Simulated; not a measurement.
**BaO: a two-dimensional strain map**

Aim: for BaO, strain the cell in the xy plane and along z independently.

Computed with an electronic-structure code (DFT PBEsol, scalar-relativistic, plane waves, PAW, unless a step's input says otherwise).

## 1. Starting point

The structure is hexagonal, space group P6_3/mmc (No. 194). Conventional cell: a = 3.819 Å, b = 3.819 Å, c = 6.654 Å, α = 90.00°, β = 90.00°, γ = 120.00°. Around Ba (site symmetry -6m2) lie 6 O at 2.76 Å. O (site symmetry -3m) is surrounded by 6 Ba at 2.76 Å.

Coordinates:

```cif
data_structure
_symmetry_space_group_name_H-M 'P 1'
_symmetry_Int_Tables_number 1
_cell_length_a 3.8186
_cell_length_b 3.8186
_cell_length_c 6.6542
_cell_angle_alpha 90.000
_cell_angle_beta 90.000
_cell_angle_gamma 120.000
_cell_volume 84.03
loop_
_atom_site_label
_atom_site_type_symbol
_atom_site_fract_x
_atom_site_fract_y
_atom_site_fract_z
_atom_site_occupancy
Ba1 Ba 0.33333 0.66667 0.25000 1
Ba2 Ba 0.66667 0.33333 0.75000 1
O1 O 0.00000 0.00000 0.50000 1
O2 O 0.00000 0.00000 0.00000 1
```

It goes back to an entry of the Materials Project, which need not be the stable form.

No relaxation comes first: the listed cell is the starting point.

## 2. The reference cell

The reference gives a free energy of -12852.1105 eV, pressure -3.76 GPa, largest force 0.000 eV/Å and gap on the mesh 2.47 eV. It was computed beforehand with the settings of the runs below.

## 3. Next: a two-dimensional strain map

The cell is strained by p along both x and y and by q along z, with fractional coordinates fixed.

## 4. Point p = -0.080, q = -0.080

Input file input.yaml:

```yaml
crystal:
  lattice:
    - [3.5131427845, 0.0, 0.0]
    - [-1.7565713922, 3.0424708985, 0.0]
    - [0.0, 0.0, 6.1218632548]
  atoms:
    - { symbol: Ba, position: [0.3333333333, 0.6666666667, 0.25] }
    - { symbol: Ba, position: [0.6666666667, 0.3333333333, 0.75] }
    - { symbol: O, position: [0.0, 0.0, 0.5] }
    - { symbol: O, position: [0.0, 0.0, 0.0] }
basis:
  ecutwfc: 420
kpoints:
  mp_grid: { grid: [9, 9, 4] }
hamiltonian:
  xc: pbesol
scf:
  occupations: { method: gaussian, width: 0.05 }
output:
  forces: true
  stress: true
  eigenvalues: true
```

The log of the run, cut to the lines that bear on the results:

```text
Warning: RAYON_NUM_THREADS=1 ignored (pool sized by the plan → 1); use --threads N
[...]
Pseudopotentials: kind: paw
Pseudopotential: Ba, paw, valence charge 10, recommended cutoff 420 eV (normal), Ba.paw
Pseudopotential: O, paw, valence charge 6, recommended cutoff 420 eV (normal), O.paw
Functional definition: PBEsol
[...]
Crystal: 4 atoms, lattice volume = 65.434 Å³
Basis set: ecut = 420 eV, 1287 PW (Γ), exchange–correlation on 48×48×90 points (8 copies of the dense FFT grid, shifted against one another)
Bands: 20, of which v1, the nominal top of the filled ones, is band 16 counted from 1 (15 counted from 0)
Symmetry: 24 space group operations
Space group: P63/mmc (ITA 194), of the structure as read, at distance tolerance 4.0e-5 Å
k-points: 36 of 324
[...]
SCF iter   1: F=—  HF=-12851.344088 eV  |F-HF|=—  |Δ(HF+E_count)|=         —  Δρ=1.16e-2  dr2=7.05e-2  ethr=1.77e-3  ⟨swp⟩=6.8  Hψ=4198  notcnv=0
[...]
SCF iter   6: F=-12851.328174 eV  HF=-12851.328174 eV  |F-HF|=2.22e-8  |Δ(HF+E_count)|=   2.23e-7  Δρ=6.60e-6  dr2=2.46e-8  ethr=3.13e-10  ⟨swp⟩=4.3  Hψ=3569  notcnv=0
[...]
SCF converged after 6 iterations
Free energy (F): -12851.328174 eV
[...]
E sigma→0 (E₀):  -12851.328174 eV
Fermi energy:    13.307691 eV
[...]
--- Forces (eV/Å), atoms counted from 1 ---
  atom   1  Ba     0.00000000    -0.00000000     0.00000000
  atom   2  Ba    -0.00000000     0.00000000     0.00000000
  atom   3  O     -0.00000000     0.00000000     0.00000000
  atom   4  O     -0.00000000     0.00000000     0.00000000
[...]
--- Stress (GPa, compression-positive) ---
       22.090862      -0.000000       0.000000
       -0.000000      22.090862       0.000000
        0.000000       0.000000      24.174997
  P = ⅓ Tr σ = 22.7856 GPa (227.856 kbar)
--- Band table (eV; the first three rows and the last of 36) ---
  k-point 0: bands = ["-13.7475", "-13.0986", "-5.0067", "-3.2831", "2.3870", "2.6117", "2.6117", "2.6977", "2.6977", "2.7096", "9.2669", "10.4045", "10.4045", "10.5028", "10.5028", "11.8579", "15.8823", "16.0757", "16.3941", "17.5874"]
[...]
```

Wall time 2.5 s (1 thread of an x86-64 CPU, shared host); peak memory 0.4 GiB.

## 5. p = -0.080, q = 0.000

input.yaml: that of step 4 with these lines changed.

```diff
@@ -4,3 +4,3 @@
     - [-1.7565713922, 3.0424708985, 0.0]
-    - [0.0, 0.0, 6.1218632548]
+    - [0.0, 0.0, 6.65419919]
   atoms:
```

The log of the run, cut to the lines that bear on the results:

```text
[...]
SCF converged after 6 iterations
Free energy (F): -12851.811084 eV
[...]
E sigma→0 (E₀):  -12851.811084 eV
Fermi energy:    11.881007 eV
[...]
--- Forces (eV/Å), atoms counted from 1 ---
  atom   1  Ba     0.00000000    -0.00000000     0.00000000
  atom   2  Ba    -0.00000000     0.00000000     0.00000000
  atom   3  O     -0.00000000     0.00000000     0.00000000
  atom   4  O     -0.00000000     0.00000000    -0.00000000
[...]
--- Stress (GPa, compression-positive) ---
       13.146940       0.000000       0.000000
       -0.000000      13.146940       0.000000
        0.000000       0.000000       3.387494
  P = ⅓ Tr σ = 9.8938 GPa (98.938 kbar)
--- Band table (eV; the first three rows and the last of 36) ---
  k-point 0: bands = ["-15.0477", "-14.6986", "-5.8076", "-4.4533", "0.5956", "1.1787", "1.1787", "1.2190", "1.2190", "1.3332", "8.4118", "9.6401", "9.6401", "9.6672", "9.6672", "10.5594", "14.2376", "14.6439", "14.8918", "16.1811"]
[...]
```

Wall time 3.8 s (1 thread of an x86-64 CPU, shared host); peak memory 0.41 GiB.

## 6. p = -0.080, q = 0.080

input.yaml: that of step 5 with these lines changed.

```diff
@@ -4,3 +4,3 @@
     - [-1.7565713922, 3.0424708985, 0.0]
-    - [0.0, 0.0, 6.65419919]
+    - [0.0, 0.0, 7.1865351252]
   atoms:
```

The log of the run, cut to the lines that bear on the results:

```text
[...]
SCF converged after 6 iterations
Free energy (F): -12851.601218 eV
[...]
E sigma→0 (E₀):  -12851.601218 eV
Fermi energy:    10.636977 eV
[...]
--- Forces (eV/Å), atoms counted from 1 ---
  atom   1  Ba     0.00000000    -0.00000000     0.00000000
  atom   2  Ba     0.00000000     0.00000000     0.00000000
  atom   3  O     -0.00000000     0.00000000     0.00000000
  atom   4  O     -0.00000000     0.00000000    -0.00000000
[...]
--- Stress (GPa, compression-positive) ---
        8.412307       0.000000       0.000000
        0.000000       8.412307      -0.000000
        0.000000      -0.000000     -14.666663
  P = ⅓ Tr σ = 0.7193 GPa (7.193 kbar)
--- Band table (eV; the first three rows and the last of 36) ---
  k-point 0: bands = ["-16.3428", "-16.1634", "-6.4230", "-5.3641", "-0.9439", "-0.2047", "-0.2047", "-0.1864", "-0.1864", "-0.0246", "7.6448", "9.0384", "9.0384", "9.0583", "9.0583", "9.5079", "12.5065", "13.3378", "13.8733", "14.8647"]
[...]
```

It took 3.8 s on 1 thread of an x86-64 CPU, shared host; peak memory 0.4 GiB.

## 7. Point p = 0.000, q = -0.080

input.yaml: that of step 6 with these lines changed.

```diff
@@ -2,5 +2,5 @@
   lattice:
-    - [3.5131427845, 0.0, 0.0]
-    - [-1.7565713922, 3.0424708985, 0.0]
-    - [0.0, 0.0, 7.1865351252]
+    - [3.8186334614, 0.0, 0.0]
+    - [-1.9093167307, 3.3070335853, 0.0]
+    - [0.0, 0.0, 6.1218632548]
   atoms:
```

The log of the run, cut to the lines that bear on the results:

```text
Warning: RAYON_NUM_THREADS=1 ignored (pool sized by the plan → 1); use --threads N
[...]
Pseudopotentials: kind: paw
Pseudopotential: Ba, paw, valence charge 10, recommended cutoff 420 eV (normal), Ba.paw
Pseudopotential: O, paw, valence charge 6, recommended cutoff 420 eV (normal), O.paw
Functional definition: PBEsol
[...]
Crystal: 4 atoms, lattice volume = 77.309 Å³
Basis set: ecut = 420 eV, 1485 PW (Γ), exchange–correlation on 54×54×90 points (8 copies of the dense FFT grid, shifted against one another)
Bands: 20, of which v1, the nominal top of the filled ones, is band 16 counted from 1 (15 counted from 0)
Symmetry: 24 space group operations
Space group: P63/mmc (ITA 194), of the structure as read, at distance tolerance 4.3e-5 Å
k-points: 36 of 324
[...]
SCF iter   1: F=—  HF=-12852.026620 eV  |F-HF|=—  |Δ(HF+E_count)|=         —  Δρ=1.19e-2  dr2=9.85e-2  ethr=1.77e-3  ⟨swp⟩=6.5  Hψ=4168  notcnv=0
[...]
SCF iter   6: F=-12852.006086 eV  HF=-12852.006086 eV  |F-HF|=4.46e-8  |Δ(HF+E_count)|=   3.69e-7  Δρ=8.84e-6  dr2=7.70e-8  ethr=3.13e-10  ⟨swp⟩=4.2  Hψ=3333  notcnv=0
[...]
SCF converged after 6 iterations
Free energy (F): -12852.006086 eV
[...]
E sigma→0 (E₀):  -12852.006086 eV
Fermi energy:    10.969523 eV
[...]
--- Forces (eV/Å), atoms counted from 1 ---
  atom   1  Ba     0.00000000     0.00000000     0.00000000
  atom   2  Ba     0.00000000    -0.00000000     0.00000000
  atom   3  O      0.00000000    -0.00000000    -0.00000000
  atom   4  O      0.00000000    -0.00000000    -0.00000000
[...]
--- Stress (GPa, compression-positive) ---
       -0.974534       0.000000      -0.000000
       -0.000000      -0.974534      -0.000000
       -0.000000      -0.000000       9.287273
  P = ⅓ Tr σ = 2.4461 GPa (24.461 kbar)
--- Band table (eV; the first three rows and the last of 36) ---
  k-point 0: bands = ["-16.0767", "-15.6647", "-6.3110", "-5.4328", "-0.5855", "-0.5319", "-0.5319", "-0.3672", "-0.3672", "-0.2878", "7.2196", "8.3598", "8.3598", "8.4558", "8.4558", "9.8361", "12.8767", "13.3088", "14.5468", "14.9776"]
[...]
```

Run time: 3.1 s. Hardware: 1 thread of an x86-64 CPU, shared host; peak memory 0.42 GiB.

## 8. Point p = 0.000, q = 0.080

input.yaml: that of step 7 with these lines changed.

```diff
@@ -4,3 +4,3 @@
     - [-1.9093167307, 3.3070335853, 0.0]
-    - [0.0, 0.0, 6.1218632548]
+    - [0.0, 0.0, 7.1865351252]
   atoms:
```

The log of the run, cut to the lines that bear on the results:

```text
Warning: RAYON_NUM_THREADS=1 ignored (pool sized by the plan → 1); use --threads N
[...]
Pseudopotentials: kind: paw
Pseudopotential: Ba, paw, valence charge 10, recommended cutoff 420 eV (normal), Ba.paw
Pseudopotential: O, paw, valence charge 6, recommended cutoff 420 eV (normal), O.paw
Functional definition: PBEsol
[...]
Crystal: 4 atoms, lattice volume = 90.754 Å³
Basis set: ecut = 420 eV, 1801 PW (Γ), exchange–correlation on 54×54×100 points (8 copies of the dense FFT grid, shifted against one another)
Bands: 20, of which v1, the nominal top of the filled ones, is band 16 counted from 1 (15 counted from 0)
Symmetry: 24 space group operations
Space group: P63/mmc (ITA 194), of the structure as read, at distance tolerance 4.5e-5 Å
k-points: 36 of 324
[...]
SCF iter   1: F=—  HF=-12851.732379 eV  |F-HF|=—  |Δ(HF+E_count)|=         —  Δρ=1.28e-2  dr2=1.43e-1  ethr=1.77e-3  ⟨swp⟩=6.9  Hψ=4086  notcnv=0
[...]
SCF iter   6: F=-12851.703950 eV  HF=-12851.703950 eV  |F-HF|=2.91e-9  |Δ(HF+E_count)|=   1.84e-7  Δρ=7.49e-6  dr2=5.04e-8  ethr=3.13e-10  ⟨swp⟩=6.9  Hψ=3678  notcnv=0
[...]
SCF converged after 6 iterations
Free energy (F): -12851.703950 eV
[...]
E sigma→0 (E₀):  -12851.703950 eV
Fermi energy:    8.796702 eV
[...]
--- Forces (eV/Å), atoms counted from 1 ---
  atom   1  Ba    -0.00000000    -0.00000000     0.00000000
  atom   2  Ba    -0.00000000     0.00000000     0.00000000
  atom   3  O      0.00000000    -0.00000000     0.00000000
  atom   4  O      0.00000000    -0.00000000     0.00000000
[...]
--- Stress (GPa, compression-positive) ---
       -4.465000       0.000000       0.000000
       -0.000000      -4.465000       0.000000
        0.000000       0.000000     -15.075347
  P = ⅓ Tr σ = -8.0018 GPa (-80.018 kbar)
--- Band table (eV; the first three rows and the last of 36) ---
  k-point 0: bands = ["-18.3802", "-18.2644", "-7.7445", "-7.1430", "-3.0741", "-2.9149", "-2.9149", "-2.8760", "-2.8760", "-2.7790", "5.7921", "7.0557", "7.0557", "7.1265", "7.1265", "7.5760", "10.2811", "11.2879", "11.4939", "12.6467"]
[...]
```

Run time: 3.5 s. Hardware: 1 thread of an x86-64 CPU, shared host; peak memory 0.43 GiB.

## 9. p = 0.080, q = -0.080

input.yaml: that of step 8 with these lines changed.

```diff
@@ -2,5 +2,5 @@
   lattice:
-    - [3.8186334614, 0.0, 0.0]
-    - [-1.9093167307, 3.3070335853, 0.0]
-    - [0.0, 0.0, 7.1865351252]
+    - [4.1241241383, 0.0, 0.0]
+    - [-2.0620620692, 3.5715962721, 0.0]
+    - [0.0, 0.0, 6.1218632548]
   atoms:
```

The log of the run, cut to the lines that bear on the results:

```text
Warning: RAYON_NUM_THREADS=1 ignored (pool sized by the plan → 1); use --threads N
[...]
Pseudopotentials: kind: paw
Pseudopotential: Ba, paw, valence charge 10, recommended cutoff 420 eV (normal), Ba.paw
Pseudopotential: O, paw, valence charge 6, recommended cutoff 420 eV (normal), O.paw
Functional definition: PBEsol
[...]
Crystal: 4 atoms, lattice volume = 90.173 Å³
Basis set: ecut = 420 eV, 1737 PW (Γ), exchange–correlation on 60×60×90 points (8 copies of the dense FFT grid, shifted against one another)
Bands: 20, of which v1, the nominal top of the filled ones, is band 16 counted from 1 (15 counted from 0)
Symmetry: 24 space group operations
Space group: P63/mmc (ITA 194), of the structure as read, at distance tolerance 4.5e-5 Å
k-points: 36 of 324
[...]
SCF iter   1: F=—  HF=-12851.420859 eV  |F-HF|=—  |Δ(HF+E_count)|=         —  Δρ=1.14e-2  dr2=1.13e-1  ethr=1.77e-3  ⟨swp⟩=6.6  Hψ=4144  notcnv=0
[...]
SCF iter   6: F=-12851.399751 eV  HF=-12851.399751 eV  |F-HF|=3.69e-8  |Δ(HF+E_count)|=   1.16e-6  Δρ=4.34e-6  dr2=1.91e-8  ethr=3.13e-10  ⟨swp⟩=6.9  Hψ=3711  notcnv=0
[...]
SCF converged after 6 iterations
Free energy (F): -12851.399751 eV
[...]
E sigma→0 (E₀):  -12851.399751 eV
Fermi energy:    9.293918 eV
[...]
--- Forces (eV/Å), atoms counted from 1 ---
  atom   1  Ba    -0.00000000     0.00000000     0.00000000
  atom   2  Ba     0.00000000    -0.00000000     0.00000000
  atom   3  O     -0.00000000    -0.00000000     0.00000000
  atom   4  O     -0.00000000    -0.00000000     0.00000000
[...]
--- Stress (GPa, compression-positive) ---
      -12.564313      -0.000000       0.000000
        0.000000     -12.564313       0.000000
        0.000000       0.000000       4.136426
  P = ⅓ Tr σ = -6.9974 GPa (-69.974 kbar)
--- Band table (eV; the first three rows and the last of 36) ---
  k-point 0: bands = ["-18.2094", "-17.9441", "-7.3860", "-6.9893", "-3.1846", "-3.0269", "-3.0269", "-2.8273", "-2.8273", "-2.7061", "5.8133", "6.7480", "6.7480", "6.9935", "6.9935", "8.4409", "10.1901", "11.1951", "12.8650", "12.8650"]
[...]
```

Run time: 3.8 s. Hardware: 1 thread of an x86-64 CPU, shared host; peak memory 0.43 GiB.

## 10. p = 0.080, q = 0.000

input.yaml: that of step 9 with these lines changed.

```diff
@@ -4,3 +4,3 @@
     - [-2.0620620692, 3.5715962721, 0.0]
-    - [0.0, 0.0, 6.1218632548]
+    - [0.0, 0.0, 6.65419919]
   atoms:
```

The log of the run, cut to the lines that bear on the results:

```text
[...]
SCF converged after 6 iterations
Free energy (F): -12851.369963 eV
[...]
E sigma→0 (E₀):  -12851.369963 eV
Fermi energy:    8.163822 eV
[...]
--- Forces (eV/Å), atoms counted from 1 ---
  atom   1  Ba     0.00000000     0.00000000     0.00000000
  atom   2  Ba    -0.00000000    -0.00000000     0.00000000
  atom   3  O     -0.00000000     0.00000000     0.00000000
  atom   4  O     -0.00000000     0.00000000    -0.00000000
[...]
--- Stress (GPa, compression-positive) ---
      -12.182682      -0.000000       0.000000
        0.000000     -12.182682       0.000000
        0.000000       0.000000      -5.045254
  P = ⅓ Tr σ = -9.8035 GPa (-98.035 kbar)
--- Band table (eV; the first three rows and the last of 36) ---
  k-point 0: bands = ["-19.2464", "-19.1024", "-8.1885", "-7.8164", "-4.1241", "-4.0678", "-4.0678", "-3.9648", "-3.9648", "-3.9361", "5.1199", "6.0844", "6.0844", "6.2492", "6.2492", "7.1999", "9.1278", "10.4152", "11.4175", "11.8188"]
[...]
```

Wall time 3.6 s (1 thread of an x86-64 CPU, shared host); peak memory 0.43 GiB.

## 11. p = 0.080, q = 0.080

input.yaml: that of step 10 with these lines changed.

```diff
@@ -4,3 +4,3 @@
     - [-2.0620620692, 3.5715962721, 0.0]
-    - [0.0, 0.0, 6.65419919]
+    - [0.0, 0.0, 7.1865351252]
   atoms:
```

The log of the run, cut to the lines that bear on the results:

```text
[...]
SCF converged after 6 iterations
Free energy (F): -12850.933292 eV
[...]
E sigma→0 (E₀):  -12850.933292 eV
Fermi energy:    7.200233 eV
[...]
--- Forces (eV/Å), atoms counted from 1 ---
  atom   1  Ba     0.00000000     0.00000000     0.00000000
  atom   2  Ba    -0.00000000    -0.00000000     0.00000000
  atom   3  O     -0.00000000     0.00000000     0.00000000
  atom   4  O     -0.00000000    -0.00000000    -0.00000000
[...]
--- Stress (GPa, compression-positive) ---
      -11.035204      -0.000000       0.000000
       -0.000000     -11.035204       0.000000
        0.000000       0.000000     -12.542127
  P = ⅓ Tr σ = -11.5375 GPa (-115.375 kbar)
--- Band table (eV; the first three rows and the last of 36) ---
  k-point 0: bands = ["-20.2353", "-20.1597", "-8.8109", "-8.4822", "-5.0650", "-5.0650", "-5.0264", "-5.0161", "-5.0135", "-5.0135", "4.5150", "5.5680", "5.5680", "5.6881", "5.6881", "6.2418", "8.1587", "9.5898", "10.0810", "10.8546"]
[...]
```

Run time: 3.7 s. Hardware: 1 thread of an x86-64 CPU, shared host; peak memory 0.43 GiB.

## 12. p = -0.080, q = -0.040

input.yaml: that of step 11 with these lines changed.

```diff
@@ -2,5 +2,5 @@
   lattice:
-    - [4.1241241383, 0.0, 0.0]
-    - [-2.0620620692, 3.5715962721, 0.0]
-    - [0.0, 0.0, 7.1865351252]
+    - [3.5131427845, 0.0, 0.0]
+    - [-1.7565713922, 3.0424708985, 0.0]
+    - [0.0, 0.0, 6.3880312224]
   atoms:
```

The log of the run, cut to the lines that bear on the results:

```text
[...]
SCF converged after 6 iterations
Free energy (F): -12851.661927 eV
[...]
E sigma→0 (E₀):  -12851.661927 eV
Fermi energy:    12.569940 eV
[...]
--- Forces (eV/Å), atoms counted from 1 ---
  atom   1  Ba     0.00000000     0.00000000    -0.00000000
  atom   2  Ba    -0.00000000     0.00000000     0.00000000
  atom   3  O      0.00000000     0.00000000     0.00000000
  atom   4  O      0.00000000     0.00000000    -0.00000000
[...]
--- Stress (GPa, compression-positive) ---
       17.021279      -0.000000      -0.000000
       -0.000000      17.021279       0.000000
       -0.000000       0.000000      13.502384
  P = ⅓ Tr σ = 15.8483 GPa (158.483 kbar)
--- Band table (eV; the first three rows and the last of 36) ---
  k-point 0: bands = ["-14.3971", "-13.9182", "-5.4341", "-3.9032", "1.4549", "1.8898", "1.8898", "1.9488", "1.9488", "2.0184", "8.8268", "9.9956", "9.9956", "10.0552", "10.0552", "11.1720", "15.1835", "15.2718", "15.5258", "16.8709"]
[...]
```

Run time: 2.8 s. Hardware: 1 thread of an x86-64 CPU, shared host; peak memory 0.37 GiB.

## 13. p = -0.080, q = 0.040

input.yaml: that of step 12 with these lines changed.

```diff
@@ -4,3 +4,3 @@
     - [-1.7565713922, 3.0424708985, 0.0]
-    - [0.0, 0.0, 6.3880312224]
+    - [0.0, 0.0, 6.9203671576]
   atoms:
```

The log of the run, cut to the lines that bear on the results:

```text
[...]
SCF converged after 6 iterations
Free energy (F): -12851.786373 eV
[...]
E sigma→0 (E₀):  -12851.786373 eV
Fermi energy:    11.237850 eV
[...]
--- Forces (eV/Å), atoms counted from 1 ---
  atom   1  Ba     0.00000000     0.00000000     0.00000000
  atom   2  Ba    -0.00000000    -0.00000000     0.00000000
  atom   3  O     -0.00000000     0.00000000     0.00000000
  atom   4  O     -0.00000000     0.00000000     0.00000000
[...]
--- Stress (GPa, compression-positive) ---
       10.329327      -0.000000       0.000000
       -0.000000      10.329327       0.000000
        0.000000       0.000000      -6.044953
  P = ⅓ Tr σ = 4.8712 GPa (48.712 kbar)
--- Band table (eV; the first three rows and the last of 36) ---
  k-point 0: bands = ["-15.6973", "-15.4458", "-6.1349", "-4.9382", "-0.2010", "0.4800", "0.4800", "0.5072", "0.5072", "0.6521", "8.0180", "9.3294", "9.3294", "9.3312", "9.3312", "10.0084", "13.3442", "13.9979", "14.3512", "15.5133"]
[...]
```

It took 3 s on 1 thread of an x86-64 CPU, shared host; peak memory 0.41 GiB.

## 14. At p = -0.040, q = -0.080

input.yaml: that of step 13 with these lines changed.

```diff
@@ -2,5 +2,5 @@
   lattice:
-    - [3.5131427845, 0.0, 0.0]
-    - [-1.7565713922, 3.0424708985, 0.0]
-    - [0.0, 0.0, 6.9203671576]
+    - [3.6658881229, 0.0, 0.0]
+    - [-1.8329440615, 3.1747522419, 0.0]
+    - [0.0, 0.0, 6.1218632548]
   atoms:
```

The log of the run, cut to the lines that bear on the results:

```text
Warning: RAYON_NUM_THREADS=1 ignored (pool sized by the plan → 1); use --threads N
[...]
Pseudopotentials: kind: paw
Pseudopotential: Ba, paw, valence charge 10, recommended cutoff 420 eV (normal), Ba.paw
Pseudopotential: O, paw, valence charge 6, recommended cutoff 420 eV (normal), O.paw
Functional definition: PBEsol
[...]
Crystal: 4 atoms, lattice volume = 71.248 Å³
Basis set: ecut = 420 eV, 1377 PW (Γ), exchange–correlation on 50×50×90 points (8 copies of the dense FFT grid, shifted against one another)
Bands: 20, of which v1, the nominal top of the filled ones, is band 16 counted from 1 (15 counted from 0)
Symmetry: 24 space group operations
Space group: P63/mmc (ITA 194), of the structure as read, at distance tolerance 4.1e-5 Å
k-points: 36 of 324
[...]
SCF iter   1: F=—  HF=-12851.889925 eV  |F-HF|=—  |Δ(HF+E_count)|=         —  Δρ=1.18e-2  dr2=8.39e-2  ethr=1.77e-3  ⟨swp⟩=6.5  Hψ=4121  notcnv=0
[...]
SCF iter   6: F=-12851.871612 eV  HF=-12851.871612 eV  |F-HF|=4.11e-8  |Δ(HF+E_count)|=   1.06e-7  Δρ=7.56e-6  dr2=4.00e-8  ethr=3.13e-10  ⟨swp⟩=4.4  Hψ=3519  notcnv=0
[...]
SCF converged after 6 iterations
Free energy (F): -12851.871612 eV
[...]
E sigma→0 (E₀):  -12851.871612 eV
Fermi energy:    12.041807 eV
[...]
--- Forces (eV/Å), atoms counted from 1 ---
  atom   1  Ba     0.00000000     0.00000000    -0.00000000
  atom   2  Ba    -0.00000000    -0.00000000     0.00000000
  atom   3  O     -0.00000000    -0.00000000     0.00000000
  atom   4  O     -0.00000000     0.00000000     0.00000000
[...]
--- Stress (GPa, compression-positive) ---
        8.682044      -0.000000      -0.000000
        0.000000       8.682044      -0.000000
       -0.000000      -0.000000      14.933526
  P = ⅓ Tr σ = 10.7659 GPa (107.659 kbar)
--- Band table (eV; the first three rows and the last of 36) ---
  k-point 0: bands = ["-14.9330", "-14.4160", "-5.6921", "-4.4477", "0.9413", "0.9413", "0.9596", "1.0249", "1.0734", "1.0734", "8.1425", "9.3521", "9.3521", "9.3580", "9.3580", "10.7436", "14.4685", "14.5262", "15.3238", "16.2076"]
[...]
```

Wall time 3.2 s (1 thread of an x86-64 CPU, shared host); peak memory 0.41 GiB.

(Part 1 of 2 ends here.)
